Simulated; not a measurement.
# C2H4AlFO: one molecule under many settings

Aim: run C2H4AlFO under a spread of inputs, and see what each costs and gives.

The runs use an electronic-structure code, Gaussian basis; the settings change from run to run.

## 1. The geometry

The geometry comes from an earlier relaxation with PBE0-D4 in a triple-zeta def2 set; it is a stationary point, not always the lowest conformer.

SMILES `C=[C](F)[AlH][OH]`, 9 atoms, charge 0, spin multiplicity 1.

Atoms are counted from 1 here; the program's logs count them from 0.

Bond lengths: C1–C2 1.327 Å, C1–H6 1.083 Å, C1–H7 1.086 Å, C2–F3 1.362 Å, C2–Al4 1.954 Å, Al4–O5 1.694 Å, Al4–H8 1.579 Å, O5–H9 0.955 Å. Angles: C2–C1–H6 119.0°, C2–C1–H7 122.3°, H6–C1–H7 118.7°, C1–C2–F3 118.1°, C1–C2–Al4 124.8°, F3–C2–Al4 117.1°, C2–Al4–O5 113.1°, C2–Al4–H8 124.5°, O5–Al4–H8 122.4°, Al4–O5–H9 124.2°.

Coordinates:

```xyz
9
C2H4AlFO
C     1.3722   -0.2808   -0.9387
C     0.8798   -0.3989    0.2879
F     1.6806   -0.9321    1.2515
Al   -0.9205    0.1380    0.8237
O    -1.8275    0.7856   -0.4522
H     0.7476    0.1415   -1.7162
H     2.3808   -0.5935   -1.1920
H    -1.4986   -0.0044    2.2862
H    -2.7260    1.0982   -0.3674
```

## 2. PBE0-DH/cc-pVTZ

Set apart from the defaults: coordinates scaled by 0.92.

in.yaml reads:

```yaml
crystal:
  periodic: [false, false, false]
  atoms:
    - {symbol: C, position_ang: [1.262439, -0.258365, -0.863565]}
    - {symbol: C, position_ang: [0.809444, -0.366983, 0.264909]}
    - {symbol: F, position_ang: [1.546125, -0.857540, 1.151410]}
    - {symbol: Al, position_ang: [-0.846897, 0.126945, 0.757836]}
    - {symbol: O, position_ang: [-1.681300, 0.722771, -0.416013]}
    - {symbol: H, position_ang: [0.687791, 0.130187, -1.578899]}
    - {symbol: H, position_ang: [2.190365, -0.546020, -1.096626]}
    - {symbol: H, position_ang: [-1.378682, -0.004050, 2.103262]}
    - {symbol: H, position_ang: [-2.507957, 1.010369, -0.338047]}
basis:
  gaussian: {orbitals: cc-pVTZ}
hamiltonian: {xc: {name: PBE0-DH}}
output: {forces: true}
```

On the command line:

```bash
$ dft run in.yaml --threads 2 --pin off --events-out ev --progress --plain --max-ram 4352MiB
```

The log of the run (excerpt; [...] marks lines left out):

```text
Functional definition: PBE0-DH
  name "PBE0-DH"
  cite "Brémond & Adamo, J. Chem. Phys. 135, 024106 (2011) doi:10.1063/1.3604569"
  cite "Perdew, Burke & Ernzerhof, Phys. Rev. Lett. 77, 3865 (1996) doi:10.1103/PhysRevLett.77.3865"
[...]
1239 factors; integrals over basis functions are off by at most 1.1e-3 eV
[...]
mean field -13486.70000684 eV, -495.6270836377 hartree, gradient 6.1e-6 eV, S^2 0.000000; 0 other end points of the search recorded, 0 dependent functions left out
9 core orbitals not correlated: weight in the atoms' cores, before any rotation towards them, 1.000 or more for the frozen orbitals, at most 0.000 for the correlated occupied ones
reference -13486.70002808 eV, -495.6270844185 hartree; 14, 14 occupied and 187, 187 virtual orbitals, 1239 factors
second order -28.53842290 eV of doubles, -0.00000000 eV of singles
[...]
Total energy: -13490.26733095 eV, -495.7581803807 hartree
Atom 0 at     1.262439    -0.258365    -0.863565 Å, force     1.538541     0.647154    -4.971299 eV/Å
Atom 1 at     0.809444    -0.366983     0.264909 Å, force    -2.902724     0.265165     3.316428 eV/Å
Atom 2 at     1.546125    -0.857540     1.151410 Å, force     3.587000    -2.471500     4.650486 eV/Å
Atom 3 at    -0.846897     0.126945     0.757836 Å, force     0.673036    -0.936366     2.815317 eV/Å
Atom 4 at    -1.681300     0.722771    -0.416013 Å, force     1.382432     0.524587    -4.252444 eV/Å
Atom 5 at     0.687791     0.130187    -1.578899 Å, force    -2.060008     1.467976    -2.870973 eV/Å
Atom 6 at     2.190365    -0.546020    -1.096626 Å, force     3.518773    -1.074407    -0.943717 eV/Å
Atom 7 at    -1.378682    -0.004050     2.103262 Å, force    -0.875097    -0.215756     2.214095 eV/Å
Atom 8 at    -2.507957     1.010369    -0.338047 Å, force    -4.861953     1.793147     0.042105 eV/Å
Dipole moment:    -0.293393     0.126894    -0.073840 e Å
```

Wall time 9.5 s (2 threads of INTEL XEON PLATINUM 8581C at 2.30GHz, shared host); peak memory 0.67 GiB.

Largest force 6.372 eV/Å, dipole 1.58 D.

## 3. B3LYP5/cc-pVTZ

This run has charge +1, multiplicity 2, coordinates scaled by 0.92, relativity set to scalar.

Changes to in.yaml since step 2:

```diff
@@ -14,3 +14,4 @@
   gaussian: {orbitals: cc-pVTZ}
-hamiltonian: {xc: {name: PBE0-DH}}
-output: {forces: true}
+total_charge: 1
+magnetization: {spin_polarized: true, initial_magnetization: 1}
+hamiltonian: {xc: {name: B3LYP5}, pseudopotentials: {relativity: scalar}}
```

Launched as before.

The log of the run (excerpt; [...] marks lines left out):

```text
Functional definition: B3LYP5
  name "B3LYP5"
  cite "Stephens, Devlin, Chabalowski & Frisch, J. Phys. Chem. 98, 11623 (1994) doi:10.1021/j100096a001"
  cite "Becke, Phys. Rev. A 38, 3098 (1988) doi:10.1103/PhysRevA.38.3098"
  cite "Lee, Yang & Parr, Phys. Rev. B 37, 785 (1988) doi:10.1103/PhysRevB.37.785"
  cite "Vosko, Wilk & Nusair, Can. J. Phys. 58, 1200 (1980) doi:10.1139/p80-159"
[...]
1166 factors; their error is unknown
[...]
mean field -13502.44015887 eV, -496.2055235559 hartree, gradient 2.2e-5 eV, S^2 0.757284; 5 other end points of the search recorded, 0 dependent functions left out
reference -13502.44040114 eV, -496.2055324590 hartree; 23, 22 occupied and 187, 188 virtual orbitals, 1166 factors
Total energy: -13502.44040114 eV, -496.2055324590 hartree
Relativity: scalar
```

Run time: 13 s. Hardware: 2 threads of INTEL XEON PLATINUM 8581C at 2.30GHz, shared host; peak memory 0.6 GiB.

⟨S²⟩ 0.757.

## 4. HSE06/def2-TZVP

Set apart from the defaults: multiplicity 3, restricted open-shell orbitals.

in.yaml reads:

```yaml
crystal:
  periodic: [false, false, false]
  atoms:
    - {symbol: C, position_ang: [1.372217, -0.280832, -0.938657]}
    - {symbol: C, position_ang: [0.879831, -0.398895, 0.287944]}
    - {symbol: F, position_ang: [1.680571, -0.932109, 1.251532]}
    - {symbol: Al, position_ang: [-0.920540, 0.137983, 0.823735]}
    - {symbol: O, position_ang: [-1.827500, 0.785620, -0.452188]}
    - {symbol: H, position_ang: [0.747598, 0.141508, -1.716195]}
    - {symbol: H, position_ang: [2.380831, -0.593500, -1.191985]}
    - {symbol: H, position_ang: [-1.498567, -0.004402, 2.286155]}
    - {symbol: H, position_ang: [-2.726040, 1.098227, -0.367442]}
basis:
  gaussian: {orbitals: def2-TZVP}
magnetization: {spin_polarized: false, initial_magnetization: 2}
hamiltonian: {xc: {name: HSE06}}
output: {forces: true}
```

The command is unchanged.

The log of the run (excerpt; [...] marks lines left out):

```text
Functional definition: HSE06
  name "HSE06"
  cite "Heyd, Scuseria & Ernzerhof, J. Chem. Phys. 118, 8207 (2003) doi:10.1063/1.1564060"
  cite "Krukau, Vydrov, Izmaylov & Scuseria, J. Chem. Phys. 125, 224106 (2006) doi:10.1063/1.2404663"
  cite "Heyd & Scuseria, J. Chem. Phys. 120, 7274 (2004) doi:10.1063/1.1668634"
  cite "Ernzerhof & Perdew, J. Chem. Phys. 109, 3313 (1998) doi:10.1063/1.476928"
  cite "Perdew, Burke & Ernzerhof, Phys. Rev. Lett. 77, 3865 (1996) doi:10.1103/PhysRevLett.77.3865"
  parent pbe
[...]
  # The whole range is PBE's own exchange, as in plane waves. The composition of these papers is wPBEh.
[...]
1122 factors; their error is unknown
89 factors; integrals over basis functions are off by at most 5.1e-7 eV
[...]
Total energy: -13488.78065066 eV, -495.7035458877 hartree
Atom 0 at     1.372217    -0.280832    -0.938657 Å, force     3.952442     0.321059    -7.290860 eV/Å
Atom 1 at     0.879831    -0.398895     0.287944 Å, force    -4.316104    -0.425799     8.268524 eV/Å
Atom 2 at     1.680571    -0.932109     1.251532 Å, force    -0.020083     0.270982    -1.071442 eV/Å
Atom 3 at    -0.920540     0.137983     0.823735 Å, force     0.353178    -0.254577     0.501463 eV/Å
Atom 4 at    -1.827500     0.785620    -0.452188 Å, force    -0.066820     0.104191    -0.323883 eV/Å
Atom 5 at     0.747598     0.141508    -1.716195 Å, force     0.106776    -0.036326    -0.010965 eV/Å
Atom 6 at     2.380831    -0.593500    -1.191985 Å, force    -0.062823     0.047774    -0.103316 eV/Å
Atom 7 at    -1.498567    -0.004402     2.286155 Å, force     0.027372    -0.015268     0.020543 eV/Å
Atom 8 at    -2.726040     1.098227    -0.367442 Å, force     0.026061    -0.012037     0.009936 eV/Å
Dipole moment:    -0.029477     0.074588    -0.259250 e Å
```

Wall time 8.5 s (2 threads of INTEL XEON PLATINUM 8581C at 2.30GHz, shared host); peak memory 0.65 GiB.

Largest force 9.337 eV/Å, dipole 1.30 D.

## 5. wPBEh/pcseg-2

This run has charge +1, multiplicity 2, density fitting with cc-pVTZ-jkfit, the search for lower states set to full.

Changes to in.yaml since step 4:

```diff
@@ -13,5 +13,7 @@
 basis:
-  gaussian: {orbitals: def2-TZVP}
-magnetization: {spin_polarized: false, initial_magnetization: 2}
-hamiltonian: {xc: {name: HSE06}}
+  gaussian: {orbitals: pcseg-2, fitting: {mean_field: cc-pVTZ-jkfit}}
+total_charge: 1
+magnetization: {spin_polarized: true, initial_magnetization: 1}
+hamiltonian: {xc: {name: wPBEh}}
+scf: {lower_state_search: full}
 output: {forces: true}
```

Launched as before.

The log of the run (excerpt; [...] marks lines left out):

```text
Functional definition: wPBEh
  name "wPBEh"
  cite "Heyd, Scuseria & Ernzerhof, J. Chem. Phys. 118, 8207 (2003) doi:10.1063/1.1564060"
  cite "Krukau, Vydrov, Izmaylov & Scuseria, J. Chem. Phys. 125, 224106 (2006) doi:10.1063/1.2404663"
  cite "Heyd & Scuseria, J. Chem. Phys. 120, 7274 (2004) doi:10.1063/1.1668634"
  cite "Ernzerhof & Perdew, J. Chem. Phys. 109, 3313 (1998) doi:10.1063/1.476928"
  cite "Perdew, Burke & Ernzerhof, Phys. Rev. Lett. 77, 3865 (1996) doi:10.1103/PhysRevLett.77.3865"
  parent pbe
[...]
557 factors; integrals over basis functions are off by at most 8.3e-1 eV
557 factors; integrals over basis functions are off by at most 1.9e-7 eV
[...]
mean field -13484.39840219 eV, -495.5425012271 hartree, gradient 1.0e-7 eV, S^2 0.754456; 13 other end points of the search recorded, 0 dependent functions left out
[...]
reference -13484.39844861 eV, -495.5425029329 hartree; 23, 22 occupied and 187, 188 virtual orbitals, 557 factors
Total energy: -13484.39844861 eV, -495.5425029329 hartree
Atom 0 at     1.372217    -0.280832    -0.938657 Å, force     1.991409     0.062713    -3.262934 eV/Å
Atom 1 at     0.879831    -0.398895     0.287944 Å, force     0.288784    -1.276924     4.768947 eV/Å
Atom 2 at     1.680571    -0.932109     1.251532 Å, force    -1.289824     1.002784    -2.130057 eV/Å
Atom 3 at    -0.920540     0.137983     0.823735 Å, force    -2.096641     0.519079     1.046096 eV/Å
Atom 4 at    -1.827500     0.785620    -0.452188 Å, force     0.889744    -0.355858     0.102101 eV/Å
Atom 5 at     0.747598     0.141508    -1.716195 Å, force    -0.066278     0.051740    -0.101011 eV/Å
Atom 6 at     2.380831    -0.593500    -1.191985 Å, force     0.089082    -0.015954    -0.084132 eV/Å
Atom 7 at    -1.498567    -0.004402     2.286155 Å, force     0.356294    -0.074953    -0.232512 eV/Å
Atom 8 at    -2.726040     1.098227    -0.367442 Å, force    -0.162568     0.087374    -0.106500 eV/Å
Dipole moment:     0.296257     0.002927    -0.458466 e Å
```

Wall time 42 s (2 threads of INTEL XEON PLATINUM 8581C at 2.30GHz, shared host); peak memory 0.96 GiB.

Largest force 4.945 eV/Å, ⟨S²⟩ 0.754.

## 6. revPBE/def2-mTZVP

Set apart from the defaults: a grid of angular degree 11.

Changes to in.yaml since step 5:

```diff
@@ -13,7 +13,4 @@
 basis:
-  gaussian: {orbitals: pcseg-2, fitting: {mean_field: cc-pVTZ-jkfit}}
-total_charge: 1
-magnetization: {spin_polarized: true, initial_magnetization: 1}
-hamiltonian: {xc: {name: wPBEh}}
-scf: {lower_state_search: full}
+  gaussian: {orbitals: def2-mTZVP, final_grid: {core_spheres: 5, valence_spheres: 4, degree: 11}}
+hamiltonian: {xc: {name: revPBE}}
 output: {forces: true}
```

The command is unchanged.

The log of the run (excerpt; [...] marks lines left out):

```text
Functional definition: revPBE
  name "revPBE"
  cite "Zhang & Yang, Phys. Rev. Lett. 80, 890 (1998) doi:10.1103/PhysRevLett.80.890"
  cite "Perdew, Burke & Ernzerhof, Phys. Rev. Lett. 77, 3865 (1996) doi:10.1103/PhysRevLett.77.3865"
[...]
1070 factors; their error is unknown
[...]
mean field -13499.47599698 eV, -496.0965926156 hartree, gradient 5.9e-5 eV, S^2 0.000000; 0 other end points of the search recorded, 0 dependent functions left out
[...]
reference -13499.47605267 eV, -496.0965946623 hartree; 23, 23 occupied and 92, 92 virtual orbitals, 1070 factors
Total energy: -13499.47605267 eV, -496.0965946623 hartree
Atom 0 at     1.372217    -0.280832    -0.938657 Å, force     0.145417     0.057099    -0.455969 eV/Å
Atom 1 at     0.879831    -0.398895     0.287944 Å, force    -0.574718     0.219258    -0.018838 eV/Å
Atom 2 at     1.680571    -0.932109     1.251532 Å, force     0.608178    -0.434186     0.848746 eV/Å
Atom 3 at    -0.920540     0.137983     0.823735 Å, force     0.132569    -0.168351     0.486972 eV/Å
Atom 4 at    -1.827500     0.785620    -0.452188 Å, force     0.294415     0.083343    -0.787448 eV/Å
Atom 5 at     0.747598     0.141508    -1.716195 Å, force    -0.112558     0.103138    -0.253436 eV/Å
Atom 6 at     2.380831    -0.593500    -1.191985 Å, force     0.326967    -0.065266    -0.226365 eV/Å
Atom 7 at    -1.498567    -0.004402     2.286155 Å, force    -0.117195    -0.014425     0.236489 eV/Å
Atom 8 at    -2.726040     1.098227    -0.367442 Å, force    -0.703075     0.219390     0.169849 eV/Å
Dipole moment:    -0.326426     0.148812    -0.113038 e Å
```

Wall time 0.6 s (2 threads of INTEL XEON PLATINUM 8581C at 2.30GHz, shared host).

Largest force 1.131 eV/Å, dipole 1.81 D.

[end of part 1 of 2]

Hardware used for the timed runs behind this: 2 threads of Intel Xeon Platinum 8581C. The machines were shared, and the program was a development build.
